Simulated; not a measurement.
# La2Zr2O7: a point defect seen from the nuclei (I on an O site), part 3 of 3

Aim: the field gradients at and around a point defect: I on an O site in La2Zr2O7, cell charge +1. Planned: a single point, then a relaxation, then a check of preconditioner.

DFT, PBE, plane-wave PAW, default files, scalar-relativistic, as far as a step names no other. The steps go on from the part before.

### Step 4. Trying other settings (scf.mixing.preconditioner = local_kerker)

input.yaml

```yaml
crystal:
  lattice:
    - [0.0, 5.393, 5.393]
    - [5.393, 0.0, 5.393]
    - [5.393, 5.393, 0.0]
  atoms:
    - { symbol: La, position: [0.125, 0.125, 0.125] }
    - { symbol: La, position: [0.625, 0.125, 0.125] }
    - { symbol: La, position: [0.125, 0.125, 0.625] }
    - { symbol: La, position: [0.125, 0.625, 0.125] }
    - { symbol: Zr, position: [0.625, 0.625, 0.625] }
    - { symbol: Zr, position: [0.125, 0.625, 0.625] }
    - { symbol: Zr, position: [0.625, 0.625, 0.125] }
    - { symbol: Zr, position: [0.625, 0.125, 0.625] }
    - { symbol: O, position: [0.705, 0.295, 0.295] }
    - { symbol: O, position: [0.545, 0.955, 0.545] }
    - { symbol: O, position: [0.295, 0.705, 0.705] }
    - { symbol: O, position: [0.955, 0.545, 0.955] }
    - { symbol: O, position: [0.295, 0.705, 0.295] }
    - { symbol: O, position: [0.545, 0.545, 0.955] }
    - { symbol: O, position: [0.705, 0.295, 0.705] }
    - { symbol: O, position: [0.955, 0.955, 0.545] }
    - { symbol: O, position: [0.545, 0.955, 0.955] }
    - { symbol: O, position: [0.295, 0.295, 0.705] }
    - { symbol: O, position: [0.955, 0.545, 0.545] }
    - { symbol: O, position: [0.705, 0.705, 0.295] }
    - { symbol: I, position: [0.0, 0.0, 0.0] }
    - { symbol: O, position: [0.25, 0.25, 0.25] }
total_charge: 1
kpoints:
  mp_grid: { grid: [3, 3, 3] }
scf:
  occupations: { method: fermi_dirac, width: 0.01 }
  mixing: { preconditioner: local_kerker }
hamiltonian:
  xc: pbe
  pseudopotentials: { kind: paw }
output:
  forces: true
  stress: true
  populations: true
  efg:
    quadrupole_moments_barn: { La: 0.206, Zr: -0.176, O: -0.02558, I: -0.68822 }
    contact_densities: true
```

Run with:

```bash
> dft run input.yaml --threads 1 --pin off --max-ram 2560MiB --backend cpu --events-out ev --progress --plain --runs-dir out
```

Log:

```text
Warning: RAYON_NUM_THREADS=1 ignored (pool sized by the plan → 1); use --threads N
La: projections on atomic orbitals take those of the free atom [Kr 4d10] 4f0 5s2 5p6 5d1 6s2, of charge +0.00 (hamiltonian.pseudopotentials.projection_atoms); the dataset's partial waves leave at most 1.9e-5 of an orbital's norm unspanned inside its sphere
Zr, I, La: output.efg is read without spin–orbit coupling, which moves field gradients at and beside such atoms by some per cent and up to a factor of two; PAW files take it under magnetization.noncollinear and magnetization.spin_orbit
Engine: dft, x86_64-unknown-linux-gnu
Pseudopotentials: kind: paw
Pseudopotential: La, paw, valence charge 11, recommended cutoff 420 eV (normal), La.paw
Pseudopotential: Zr, paw, valence charge 12, recommended cutoff 420 eV (normal), Zr.paw
Pseudopotential: O, paw, valence charge 6, recommended cutoff 420 eV (normal), O.paw
Pseudopotential: I, paw, valence charge 17, recommended cutoff 420 eV (normal), I.paw
Functional definition: PBE
  parameter kappa = 0.804
  parameter beta = 0.06672455060314922
  exchange = pbe_x(kappa = kappa, mu = beta*pi^2/3)
  correlation = pbe_c(beta = beta)
Crystal: 22 atoms, lattice volume = 313.705 Å³
Basis set: ecut = 420 eV, 6183 PW (Γ), exchange–correlation on 108×108×108 points (8 copies of the dense FFT grid, shifted against one another)
Bands: 115, of which v1, the nominal top of the filled ones, is band 93 counted from 1 (92 counted from 0)
Symmetry: 24 space group operations
Space group: F-43m (ITA 216), of the structure as read, at distance tolerance 6.8e-5 Å
k-points: 4 of 27 (time reversal used)
Non-local potential: La, projectors of the file, l = 0: 3, l = 1: 2, l = 2: 2, l = 3: 3
Non-local potential: Zr, projectors of the file, l = 0: 3, l = 1: 2, l = 2: 2, l = 3: 2
Non-local potential: O, projectors of the file, l = 0: 2, l = 1: 2, l = 2: 1
Non-local potential: I, projectors of the file, l = 0: 2, l = 1: 2, l = 2: 2, l = 3: 2
PAW form: soft (Blöchl's): semilocal exchange-correlation on the pseudo side does not see the compensation charge
PAW one-centre angular grid: La, 590 points (default); XC on 64 Gauss nodes
PAW one-centre angular grid: Zr, 590 points (default); XC on 64 Gauss nodes
PAW one-centre angular grid: O, 110 points (default); XC on 64 Gauss nodes
PAW one-centre angular grid: I, 590 points (default); XC on 64 Gauss nodes
Initial density: superposition of atomic densities (neutral atoms scaled as one to the charged cell's electrons: chi_scale 0, normalization atom), corrected by the library's trained network
Initial wavefunctions: pseudopotential atomic-orbital guess
Functional: x = pbe(κ = 0.804, μ = 0.2195149727645171), c = pbe(β = 0.06672455060314922)
SCF iter   1: F=—  HF=-56661.390990 eV  |F-HF|=—  |Δ(HF+E_count)|=         —  Δρ=1.33e-2  dr2=6.90e-1  ethr=1.77e-3  ⟨swp⟩=7.8  Hψ=1983  notcnv=0  defer=27
SCF iter   2: F=—  HF=-56661.233257 eV  |F-HF|=—  |Δ(HF+E_count)|=   1.58e-1  Δρ=5.42e-3  dr2=1.37e-1  ethr=3.71e-4  ⟨swp⟩=3.5  Hψ=734  notcnv=0  defer=67
SCF iter   3: F=—  HF=-56661.198723 eV  |F-HF|=—  |Δ(HF+E_count)|=   3.45e-2  Δρ=2.53e-3  dr2=2.80e-2  ethr=7.34e-5  ⟨swp⟩=3.2  Hψ=608  notcnv=0  defer=67
SCF iter   4: F=—  HF=-56661.190859 eV  |F-HF|=—  |Δ(HF+E_count)|=   7.86e-3  Δρ=5.89e-4  dr2=9.09e-4  ethr=1.51e-5  ⟨swp⟩=3.2  Hψ=734  notcnv=0  defer=67
SCF iter   5: F=—  HF=-56661.190795 eV  |F-HF|=—  |Δ(HF+E_count)|=   6.37e-5  Δρ=3.25e-4  dr2=2.61e-4  ethr=4.89e-7  ⟨swp⟩=3.0  Hψ=823  notcnv=0  defer=67
SCF iter   6: F=—  HF=-56661.190749 eV  |F-HF|=—  |Δ(HF+E_count)|=   4.64e-5  Δρ=6.87e-5  dr2=1.57e-5  ethr=1.40e-7  ⟨swp⟩=2.2  Hψ=672  notcnv=0  defer=67
SCF iter   7: F=—  HF=-56661.190584 eV  |F-HF|=—  |Δ(HF+E_count)|=   1.65e-4  Δρ=1.99e-5  dr2=1.42e-6  ethr=8.42e-9  ⟨swp⟩=2.2  Hψ=753  notcnv=0  defer=67
SCF iter   8: F=—  HF=-56661.190584 eV  |F-HF|=—  |Δ(HF+E_count)|=   4.86e-8  Δρ=5.63e-6  dr2=1.30e-7  ethr=7.62e-10  ⟨swp⟩=2.0  Hψ=720  notcnv=0  defer=67
SCF iter   9: F=-56661.190584 eV  HF=-56661.190584 eV  |F-HF|=7.24e-8  |Δ(HF+E_count)|=   5.46e-9  Δρ=5.43e-6  dr2=7.94e-8  ethr=5.38e-11  ⟨swp⟩=17.2  Hψ=2835  notcnv=0
SCF 1 converged in 9 iterations: F = -56661.190584 eV  dr2 = 7.94e-8
SCF converged after 9 iterations
Free energy (F): -56661.190584 eV
Harris-Foulkes:  -56661.190584 eV  (|F-HF|=7.24e-8)
Internal energy: -56661.190584 eV  (E = F + TS)
E sigma→0 (E₀):  -56661.190584 eV
Fermi energy:    12.093215 eV
--- Per-component energies (eV) ---
  E_band       = -637.176048
  E_kinetic    = 4616.835948
  E_local      = -9894.047762  (includes V_loc(G=0)·N_el)
  E_nonlocal   = 1221.805462
  E_hartree    = 3800.203163
  E_xc         = -2312.554215
  E_vxc        = -2734.172145  (∫ρ·V_xc dr)
  E_paw        = -40349.236975  (= ΣΔE_a)
  E_vpaw       = -1448.031699  (= ΣTr[D̂ρ^β])
  E_aug_tail   = 0.031733  (compensation charges beyond the density's cutoff)
  E_ewald      = -13744.227938
  E_smearing   = -0.000000  (= −TS)
  E_closure    = 0.000000  (closes the sum)
  E_deformation_potential = 20.984835  (in the stress; not in F)
  Σ components = -56661.190584   (vs F -56661.190584, Δ=0.00e0)
--- Forces (eV/Å), atoms counted from 1 ---
  atom   1  La     8.79375421     8.79375421     8.79375421
  atom   2  La     8.79375421    -8.79375421    -8.79375421
  atom   3  La    -8.79375421    -8.79375421     8.79375421
  atom   4  La    -8.79375421     8.79375421    -8.79375421
  atom   5  Zr     0.18185683     0.18185683     0.18185683
  atom   6  Zr     0.18185683    -0.18185683    -0.18185683
  atom   7  Zr    -0.18185683    -0.18185683     0.18185683
  atom   8  Zr    -0.18185683     0.18185683    -0.18185683
  atom   9  O     -0.90407052     0.00000000    -0.00000000
  atom  10  O     -0.00000000    -0.46187302     0.00000000
  atom  11  O      0.90407052    -0.00000000    -0.00000000
  atom  12  O     -0.00000000     0.46187302    -0.00000000
  atom  13  O      0.00000000    -0.90407052     0.00000000
  atom  14  O     -0.00000000     0.00000000    -0.46187302
  atom  15  O      0.00000000     0.90407052    -0.00000000
  atom  16  O     -0.00000000    -0.00000000     0.46187302
  atom  17  O      0.46187302     0.00000000     0.00000000
  atom  18  O      0.00000000     0.00000000    -0.90407052
  atom  19  O     -0.46187302     0.00000000     0.00000000
  atom  20  O      0.00000000    -0.00000000     0.90407052
  atom  21  I      0.00000000    -0.00000000     0.00000000
  atom  22  O      0.00000000     0.00000000     0.00000000
  max |Σ_I F_I| component: 4.13e-15 eV/Å
--- Stress (GPa, compression-positive) ---
       28.338913       0.000000      -0.000000
       -0.000000      28.338913       0.000000
       -0.000000       0.000000      28.338913
  P = ⅓ Tr σ = 28.3389 GPa (283.389 kbar)
--- PAW observables at the nuclei: V_zz in 10²¹ V/m², potentials from the cell's mean, atoms counted from 1 ---
  atom   1  La V_zz =    -9.993232   η = 0.0000   by run symmetry: allowed   C_q = -49.7769 MHz
            electrostatic potential = -9878.325892 V   contact ρ = 2247069.767356 e/Å³
  atom   2  La V_zz =    -9.993232   η = 0.0000   by run symmetry: allowed   C_q = -49.7769 MHz
            electrostatic potential = -9878.325892 V   contact ρ = 2247069.767356 e/Å³
  atom   3  La V_zz =    -9.993232   η = 0.0000   by run symmetry: allowed   C_q = -49.7769 MHz
            electrostatic potential = -9878.325892 V   contact ρ = 2247069.767356 e/Å³
  atom   4  La V_zz =    -9.993232   η = 0.0000   by run symmetry: allowed   C_q = -49.7769 MHz
            electrostatic potential = -9878.325892 V   contact ρ = 2247069.767356 e/Å³
  atom   5  Zr V_zz =   +10.955801   η = 0.0000   by run symmetry: allowed   C_q = -46.6242 MHz
            electrostatic potential = -5927.407408 V   contact ρ = 490531.258091 e/Å³
  atom   6  Zr V_zz =   +10.955801   η = 0.0000   by run symmetry: allowed   C_q = -46.6242 MHz
            electrostatic potential = -5927.407408 V   contact ρ = 490531.258091 e/Å³
  atom   7  Zr V_zz =   +10.955801   η = 0.0000   by run symmetry: allowed   C_q = -46.6242 MHz
            electrostatic potential = -5927.407408 V   contact ρ = 490531.258091 e/Å³
  atom   8  Zr V_zz =   +10.955801   η = 0.0000   by run symmetry: allowed   C_q = -46.6242 MHz
            electrostatic potential = -5927.407408 V   contact ρ = 490531.258091 e/Å³
  atom   9  O  V_zz =    +3.301664   η = 0.6631   by run symmetry: allowed   C_q = -2.0422 MHz
            electrostatic potential = -629.025038 V   contact ρ = 2157.310407 e/Å³
  atom  10  O  V_zz =    -2.324235   η = 0.4754   by run symmetry: allowed   C_q = +1.4376 MHz
            electrostatic potential = -629.184856 V   contact ρ = 2157.249845 e/Å³
  atom  11  O  V_zz =    +3.301664   η = 0.6631   by run symmetry: allowed   C_q = -2.0422 MHz
            electrostatic potential = -629.025038 V   contact ρ = 2157.310407 e/Å³
  atom  12  O  V_zz =    -2.324235   η = 0.4754   by run symmetry: allowed   C_q = +1.4376 MHz
            electrostatic potential = -629.184856 V   contact ρ = 2157.249845 e/Å³
  atom  13  O  V_zz =    +3.301664   η = 0.6631   by run symmetry: allowed   C_q = -2.0422 MHz
            electrostatic potential = -629.025038 V   contact ρ = 2157.310407 e/Å³
  atom  14  O  V_zz =    -2.324235   η = 0.4754   by run symmetry: allowed   C_q = +1.4376 MHz
            electrostatic potential = -629.184856 V   contact ρ = 2157.249845 e/Å³
  atom  15  O  V_zz =    +3.301664   η = 0.6631   by run symmetry: allowed   C_q = -2.0422 MHz
            electrostatic potential = -629.025038 V   contact ρ = 2157.310407 e/Å³
  atom  16  O  V_zz =    -2.324235   η = 0.4754   by run symmetry: allowed   C_q = +1.4376 MHz
            electrostatic potential = -629.184856 V   contact ρ = 2157.249845 e/Å³
  atom  17  O  V_zz =    -2.324235   η = 0.4754   by run symmetry: allowed   C_q = +1.4376 MHz
            electrostatic potential = -629.184856 V   contact ρ = 2157.249845 e/Å³
  atom  18  O  V_zz =    +3.301664   η = 0.6631   by run symmetry: allowed   C_q = -2.0422 MHz
            electrostatic potential = -629.025038 V   contact ρ = 2157.310407 e/Å³
  atom  19  O  V_zz =    -2.324235   η = 0.4754   by run symmetry: allowed   C_q = +1.4376 MHz
            electrostatic potential = -629.184856 V   contact ρ = 2157.249845 e/Å³
  atom  20  O  V_zz =    +3.301664   η = 0.6631   by run symmetry: allowed   C_q = -2.0422 MHz
            electrostatic potential = -629.025038 V   contact ρ = 2157.310407 e/Å³
  atom  21  I  V_zz =    -0.000000   η = 0.0000   by run symmetry: forbidden   C_q = +0.0000 MHz
            electrostatic potential = -8891.810061 V   contact ρ = 1603984.485486 e/Å³
  atom  22  O  V_zz =    -0.000000   η = 0.0000   by run symmetry: forbidden   C_q = +0.0000 MHz
            electrostatic potential = -628.746651 V   contact ρ = 2158.643143 e/Å³
--- Band table (eV) ---
  k-point 0: bands = ["-36.1455", "-36.1455", "-36.1455", "-36.1229", "-36.1056", "-36.1056", "-36.1056", "-36.0519", "-36.0519", "-19.9877", "-19.6297", "-19.6297", "-19.6297", "-14.5967", "-14.5477", "-14.5477", "-14.5477", "-14.5323", "-14.5323", "-14.2055", "-14.2055", "-14.2055", "-14.2006", "-14.2006", "-14.2006", "-8.9949", "-5.7701", "-5.4936", "-5.4936", "-5.4936", "-5.4697", "-5.4112", "-5.4112", "-5.4112", "-5.3848", "-5.3848", "-5.2176", "-5.2176", "-4.5086", "-4.5086", "-4.5086", "-4.2708", "-3.0117", "-3.0117", "-3.0117", "-2.5227", "-2.5227", "-2.5227", "-2.2649", "-2.2649", "2.0427", "6.0838", "6.0838", "6.0838", "6.8602", "6.8602", "6.8602", "7.2857", "7.2857", "7.2857", "7.4081", "7.4081", "7.4081", "7.4292", "8.1384", "8.1384", "8.8013", "9.3166", "9.3166", "9.3166", "9.4069", "9.4069", "9.4069", "9.5930", "9.5930", "9.5930", "9.6086", "9.6086", "9.6086", "9.6610", "9.6610", "9.6610", "9.8673", "9.8673", "9.8673", "10.0702", "10.0702", "10.2155", "10.2155", "10.2155", "10.6885", "10.6885", "10.6885", "13.6288", "13.6288", "14.4911", "14.4911", "14.4911", "14.6170", "15.2141", "15.2141", "15.2141", "15.2291", "15.2291", "15.2291", "15.2899", "15.4882", "15.4882", "15.6153", "15.6153", "15.6153", "15.6674", "15.6674", "15.6674", "15.6692"]
  k-point 1: bands = ["-36.1455", "-36.1455", "-36.1455", "-36.1200", "-36.1085", "-36.1056", "-36.1056", "-36.0519", "-36.0519", "-19.9548", "-19.6686", "-19.6302", "-19.6302", "-14.5740", "-14.5382", "-14.5382", "-14.4788", "-14.4591", "-14.4591", "-14.2969", "-14.2916", "-14.2916", "-14.2054", "-14.2016", "-14.2016", "-8.7035", "-6.7350", "-5.9238", "-5.7157", "-5.7157", "-5.5741", "-5.5741", "-5.2857", "-5.0386", "-5.0386", "-4.9589", "-4.9589", "-4.9044", "-4.6251", "-4.6251", "-4.4074", "-3.6243", "-3.0141", "-2.9354", "-2.9354", "-2.6705", "-2.6007", "-2.6007", "-2.4349", "-2.4349", "1.5362", "6.3639", "6.3639", "6.7579", "7.0438", "7.0438", "7.2686", "7.4920", "7.5615", "7.6034", "7.6034", "7.6535", "7.6535", "7.8512", "8.1110", "8.1110", "8.4781", "8.6508", "8.6508", "8.8556", "9.0956", "9.0962", "9.0962", "9.2335", "9.3444", "9.3444", "9.4710", "9.5165", "9.5165", "9.6255", "9.6255", "9.6878", "9.7302", "9.9820", "9.9820", "10.0856", "10.0856", "10.2324", "10.2638", "10.2638", "10.3054", "10.5152", "10.5152", "13.6349", "13.6349", "14.2427", "14.4762", "14.4762", "14.8462", "15.0725", "15.1535", "15.2123", "15.2123", "15.2321", "15.2321", "15.4748", "15.4748", "15.4838", "15.5655", "15.5655", "15.5890", "15.6830", "15.6830", "15.6958", "15.7027"]
  k-point 2: bands = ["-36.1455", "-36.1455", "-36.1455", "-36.1186", "-36.1099", "-36.1056", "-36.1056", "-36.0519", "-36.0519", "-19.9416", "-19.6842", "-19.6302", "-19.6302", "-14.5557", "-14.5450", "-14.4773", "-14.4649", "-14.4649", "-14.4540", "-14.2979", "-14.2924", "-14.2924", "-14.2907", "-14.2027", "-14.2027", "-8.5641", "-7.0364", "-5.9566", "-5.9196", "-5.4789", "-5.4789", "-5.3678", "-5.2601", "-5.2601", "-5.2136", "-5.2030", "-4.7989", "-4.6176", "-4.6176", "-4.5655", "-4.4462", "-3.4360", "-2.9690", "-2.9690", "-2.8559", "-2.7057", "-2.7057", "-2.5988", "-2.4988", "-2.4779", "1.3544", "6.5921", "6.5921", "6.8040", "7.1966", "7.1966", "7.5546", "7.5623", "7.5623", "7.6590", "7.6590", "7.6741", "7.7204", "7.7700", "8.1919", "8.2038", "8.4323", "8.4323", "8.5301", "8.7990", "8.8049", "8.8049", "9.1935", "9.1935", "9.3085", "9.3919", "9.4500", "9.4543", "9.4543", "9.4630", "9.5773", "9.6644", "9.6644", "9.7840", "9.8918", "10.0216", "10.0692", "10.1053", "10.1053", "10.3522", "10.3522", "10.6084", "10.6084", "13.5054", "13.6957", "14.1458", "14.4659", "14.4659", "14.9503", "15.0684", "15.1878", "15.1878", "15.2422", "15.2422", "15.2594", "15.4093", "15.4453", "15.5728", "15.5728", "15.5787", "15.5941", "15.6469", "15.6690", "15.6774", "15.6774"]
  k-point 3: bands = ["-36.1455", "-36.1455", "-36.1455", "-36.1164", "-36.1121", "-36.1056", "-36.1056", "-36.0519", "-36.0519", "-19.9267", "-19.7011", "-19.6305", "-19.6302", "-14.5503", "-14.4743", "-14.4733", "-14.4598", "-14.4596", "-14.4559", "-14.3016", "-14.3004", "-14.2961", "-14.2880", "-14.2831", "-14.2027", "-8.3704", "-7.3494", "-5.9899", "-5.8846", "-5.7066", "-5.5549", "-5.5426", "-5.1465", "-5.0197", "-4.9616", "-4.9245", "-4.7976", "-4.7587", "-4.7334", "-4.6490", "-4.3985", "-3.3105", "-2.9483", "-2.8658", "-2.8069", "-2.7219", "-2.6761", "-2.6499", "-2.6188", "-2.5758", "1.1798", "6.6482", "6.7076", "7.2320", "7.2436", "7.4938", "7.5740", "7.6291", "7.6524", "7.6970", "7.7803", "7.8396", "8.0038", "8.0592", "8.1449", "8.1977", "8.3277", "8.3833", "8.4355", "8.4854", "8.6339", "8.6689", "8.7127", "8.9688", "9.0349", "9.1381", "9.1775", "9.2585", "9.3884", "9.4991", "9.5455", "9.7219", "9.8386", "9.8737", "9.8984", "10.0000", "10.1398", "10.2170", "10.2577", "10.3074", "10.3352", "10.4424", "10.5890", "13.5422", "13.6711", "14.2331", "14.3186", "14.4501", "15.0196", "15.0666", "15.1434", "15.1757", "15.2154", "15.2202", "15.2278", "15.4364", "15.4787", "15.5007", "15.5384", "15.5660", "15.6093", "15.6446", "15.6741", "15.6902", "15.7023"]
--- Löwdin populations: 22 sites ---
  site symbol       q [e]
     0     La     10.3906
     1     La     10.3906
     2     La     10.3906
     3     La     10.3906
     4     Zr     10.5339
     5     Zr     10.5339
     6     Zr     10.5339
     7     Zr     10.5339
     8      O      6.6433
     9      O      6.6438
    10      O      6.6433
    11      O      6.6438
    12      O      6.6433
    13      O      6.6438
    14      O      6.6433
    15      O      6.6438
    16      O      6.6438
    17      O      6.6433
    18      O      6.6438
    19      O      6.6433
    20      I     15.4483
    21      O      6.4434
  spilling = 0.003696 (of n_electrons = 186.000000)
```

It took 28 s on 1 thread of Intel Xeon Platinum 8488C (Sapphire Rapids), shared host; peak memory 0.82 GiB.

State: gap on the mesh 2.82 eV, largest force 15.231 eV/Å, pressure 28.3 GPa.

Against step 2 (V_zz in 10²¹ V/m²):

| site | atoms | V_zz, PBE | V_zz, preconditioner local_kerker | η, PBE | η, preconditioner local_kerker |
| --- | --- | --- | --- | --- | --- |
| I | 21 | 0.00 | 0.00 | – | – |
| La | 1, 2, 3, … | -9.99 | -9.99 | 0.00 | 0.00 |
| O9 | 9, 11, 13, … | 3.30 | 3.30 | 0.66 | 0.66 |
| O10 | 10, 12, 14, … | -2.32 | -2.32 | 0.48 | 0.48 |
| Zr | 5, 6, 7, … | 10.96 | 10.96 | 0.00 | 0.00 |
| O22 | 22 | 0.00 | 0.00 | – | – |

The sizes of the gradients above 0.15 moved by less than 0.1 % at any site. The free energy stayed within 0.1 meV/atom.

### Step 5. Spectra that follow from step 3

¹³⁹La (I = 7/2, Q = 206.0 mb) at 35.2 T, Larmor frequency 213.4 MHz. Second-order quadrupolar shifts of the central transition; chemical shifts are not computed, so all sites share one zero.

| site | count | C_Q (MHz) | η | ν_Q (MHz) | δ_QIS (ppm) |
| --- | --- | --- | --- | --- | --- |
| La | 4 | -79.7 | 0.00 | 5.69 | -356.2 |

¹³⁹La central transition, static powder:

kHz, intensity and a bar:
```
   -268.5         23 ##
   -235.8        100 ##############################
   -203.0         52 #############
   -170.2         41 #########
   -137.4         36 #######
   -104.6         34 ######
    -71.8         32 ######
    -39.0         31 ######
     -6.2         30 #####
     26.6         26 ###
     59.4         29 #####
     92.2         37 #######
    124.9         71 ####################
    157.7         16
```

### Step 6. Outcome

This closing draws on all 3 parts.

```
                                                                           quantity                                                                                                                                            value
                                                                     state (step 3)                                                                             gap on the mesh 3.57 eV, largest force 0.008 eV/Å, pressure 23.4 GPa
                                                   V_zz by site, step 3 (10²¹ V/m²)                                                                                        I 0.00, La -16.00, O9 -2.27, O10 2.64, Zr 12.65, O22 0.00
                                                        largest C_Q in size, step 3                                                                                                                            79.7 MHz, ¹³⁹La at La
                                               step 3 (ions relaxed) against step 2  23 % in the median, 60 % at the site that moves most (small gradients counted from 0.15; La, -9.99 to -16.00), with a change of sign at O9, O10
step 4 (scf.mixing.preconditioner = local_kerker) against step 2, before relaxation                                                                                                                      less than 0.1 % at any site
```

What this shows: Site La (1 O at 2.10 Å, 1 I at 2.57 Å; also 6 O at 2.54–2.70 Å) carries the largest gradient. The runs allow no spin. The relaxation kept the symmetry F-43m, so a distorted place of lower energy may have been missed. The cell stands at 23 GPa, so host cell and defect together are far from ambient conditions, and the values don't describe a crystal at zero pressure. Relaxing moved atoms by up to 0.24 Å and single gradients by up to 60 % in size at the worst site (23 % in the median) (gradients over 0.15 counted), so at some sites the starting positions were a poor guide. At 35.2 T the ¹³⁹La line of the largest coupling listed spans about 400 kHz, too broad for magic-angle spinning to narrow; it calls for wide-line methods. The defect repeats with the cell of 22 atoms, so it feels its images: sites between two images don't show the values beside a lone defect, and zeros or small values of η there can come from the images' arrangement. The relaxation keeps the site symmetry -43m of the start, so the impurity can't leave its site; a start off the site could end lower. A uniform background compensates the cell's charge. The cell keeps the host's lattice, where the PBE pressure is 23 GPa (in a charged cell this depends on the convention for the mean potential). The gap, too, lacks spin–orbit coupling.

These are semilocal Kohn-Sham gaps, which aren't the measured quantity. Such gaps usually fall short of the measured ones; spin-orbit coupling, left out here, narrows gaps with I, so the two errors partly cancel.
